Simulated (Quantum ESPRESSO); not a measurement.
# In3As (Pm-3m) in Quantum ESPRESSO: notebook, part 2 of 2

Quantum ESPRESSO 7.5.

## Step 5: Single point, LDA, 24.98 Å³/atom

File pw.in:

```
&CONTROL
  calculation = 'scf'
  prefix = 'pwscf'
  outdir = './tmp'
  pseudo_dir = './pseudo'
  tprnfor = .true.
  tstress = .true.
  disk_io = 'nowf'
/
&SYSTEM
  ibrav = 0
  nat = 4
  ntyp = 2
  ecutwfc = 56
  ecutrho = 448
  nbnd = 31
  occupations = 'smearing'
  smearing = 'fd'
  degauss = 0.00367493
/
&ELECTRONS
  conv_thr = 8d-10
  electron_maxstep = 120
  mixing_beta = 0.5
/
ATOMIC_SPECIES
In   114.8180 in_lda_v1.4.uspp.F.UPF
As    74.9216 as_lda_v1.uspp.F.UPF
CELL_PARAMETERS angstrom
   4.6403264915    0.0000000000    0.0000000000
   0.0000000000    4.6403264915    0.0000000000
   0.0000000000    0.0000000000    4.6403264915
ATOMIC_POSITIONS crystal
In     0.5000000000    0.5000000000    0.0000000000
In     0.5000000000    0.0000000000    0.5000000000
In     0.0000000000    0.5000000000    0.5000000000
As     0.0000000000    0.0000000000    0.0000000000
K_POINTS automatic
6 6 6 0 0 0
```

Run with:

```sh
OMP_NUM_THREADS=1 mpirun -n 2 pw.x -nk 2 -in pw.in > pw.out
```

It took 40 s on 2 MPI ranks of Arm Neoverse V2, shared host; peak memory 0.54 GiB.

It converged, with:

* Free energy: -5974.5617 eV
* Pressure: -3.3 GPa
* Band gap on the k mesh: none (metal or under the smearing width)

## Step 6: Single point, LDA, 25.49 Å³/atom

pw.in, as its differences from that of step 5:

```diff
@@ -29,5 +29,5 @@
 CELL_PARAMETERS angstrom
-   4.6403264915    0.0000000000    0.0000000000
-   0.0000000000    4.6403264915    0.0000000000
-   0.0000000000    0.0000000000    4.6403264915
+   4.6716810000    0.0000000000    0.0000000000
+   0.0000000000    4.6716810000    0.0000000000
+   0.0000000000    0.0000000000    4.6716810000
 ATOMIC_POSITIONS crystal
```

Potentials or basis: GBRV 1.5 LDA.

Run with:

```sh
OMP_NUM_THREADS=1 mpirun -n 2 pw.x -nk 2 -in pw.in > pw.out
```

Run time: 40 s. Hardware: 2 MPI ranks of Arm Neoverse V2, shared host; peak memory 0.56 GiB.

It converged, with:

```yaml
Free_energy: -5974.5173 eV
Pressure: -4.0 GPa
Band_gap_on_the_k_mesh: none (metal or under the smearing width)
```

## Step 7: Single point, LDA, 26.00 Å³/atom

pw.in, as its differences from that of step 6:

```diff
@@ -29,5 +29,5 @@
 CELL_PARAMETERS angstrom
-   4.6716810000    0.0000000000    0.0000000000
-   0.0000000000    4.6716810000    0.0000000000
-   0.0000000000    0.0000000000    4.6716810000
+   4.7026201864    0.0000000000    0.0000000000
+   0.0000000000    4.7026201864    0.0000000000
+   0.0000000000    0.0000000000    4.7026201864
 ATOMIC_POSITIONS crystal
```

Run with:

```sh
OMP_NUM_THREADS=1 mpirun -n 2 pw.x -nk 2 -in pw.in > pw.out
```

Run time: 40 s. Hardware: 2 MPI ranks of Arm Neoverse V2, shared host; peak memory 0.56 GiB.

The run converged. Its results:

| Property | Result |
| --- | --- |
| Free energy | -5974.4638 eV |
| Pressure | -4.7 GPa |
| Band gap on the k mesh | none (metal or under the smearing width) |

## Step 8: Single point, LDA, 26.51 Å³/atom

pw.in, as its differences from that of step 7:

```diff
@@ -29,5 +29,5 @@
 CELL_PARAMETERS angstrom
-   4.7026201864    0.0000000000    0.0000000000
-   0.0000000000    4.7026201864    0.0000000000
-   0.0000000000    0.0000000000    4.7026201864
+   4.7331575368    0.0000000000    0.0000000000
+   0.0000000000    4.7331575368    0.0000000000
+   0.0000000000    0.0000000000    4.7331575368
 ATOMIC_POSITIONS crystal
```

Run with:

```sh
OMP_NUM_THREADS=1 mpirun -n 2 pw.x -nk 2 -in pw.in > pw.out
```

Run time: 42 s. Hardware: 2 MPI ranks of Arm Neoverse V2, shared host; peak memory 0.58 GiB.

It converged, with:

| Item | Value |
| --- | --- |
| Free energy | -5974.4025 eV |
| Pressure | -5.3 GPa |
| Band gap on the k mesh | none (metal or under the smearing width) |

## Step 9: Single point, LDA, 27.02 Å³/atom

pw.in, as its differences from that of step 8:

```diff
@@ -29,5 +29,5 @@
 CELL_PARAMETERS angstrom
-   4.7331575368    0.0000000000    0.0000000000
-   0.0000000000    4.7331575368    0.0000000000
-   0.0000000000    0.0000000000    4.7331575368
+   4.7633058499    0.0000000000    0.0000000000
+   0.0000000000    4.7633058499    0.0000000000
+   0.0000000000    0.0000000000    4.7633058499
 ATOMIC_POSITIONS crystal
```

Potentials or basis: GBRV 1.5 LDA.

Run with:

```sh
OMP_NUM_THREADS=1 mpirun -n 2 pw.x -nk 2 -in pw.in > pw.out
```

It took 41 s on 2 MPI ranks of Arm Neoverse V2, shared host; peak memory 0.6 GiB.

The run converged. Its results:

- Free energy: -5974.3345 eV
- Pressure: -5.8 GPa
- Band gap on the k mesh: none (metal or under the smearing width)

## Step 10: Equation of state, LDA

Potentials or basis: GBRV 1.5 LDA.

No new run: the results of the series are fitted here.

What came out:

| Quantity | Value |
| --- | --- |
| Equilibrium volume | 23.39 Å³/atom (rough: see the caveat) |
| Bulk modulus | 56 GPa (rough) |

Energy against volume, from the lowest point:
```
volume (Å³/atom)  energy (meV/atom)
          23.960               0.00
          24.470               5.64
          24.980              14.22
          25.489              25.34
          25.999              38.70
          26.509              54.03
          27.019              71.02
```

Caveat: the minimum lies near or beyond the end of the volumes run.

## Step 11: The reference run

An earlier run on the cell as given: functional PBEsol; potentials or basis GBRV 1.5 PBEsol; cutoff 762 eV; density cutoff 6095 eV; k mesh 6 × 6 × 6; occupations fermi-dirac, width 0.05 eV; no spin polarisation.

- Pressure: -2.5 GPa
- Band gap on the k mesh: none (metal or under the smearing width)

## Step 12: Summary

| task | level | potentials or basis | form of the LDA correlation | gap on the mesh (eV) | pressure (GPa) |
| --- | --- | --- | --- | --- | --- |
| band structure | PBEsol | GBRV 1.5 PBEsol | - | none | -2.5 |
| equation of state | LDA | GBRV 1.5 LDA | PZ81 | - | - |
| single point | PBEsol | GBRV 1.5 PBEsol | - | none | -2.5 |

Alike in all rows: no spin polarisation; cell as given; k mesh 6 × 6 × 6; cutoff (eV) 762; smearing fermi-dirac 0.05 eV.

Caveats: some levels on the path didn't converge (some runs); spin-orbit coupling is left out, which moves the levels of the heavy elements (some runs); the minimum lies near or beyond the end of the volumes run (some runs).

Total energies depend on the potentials used, so only differences within one code and one set of settings carry meaning.
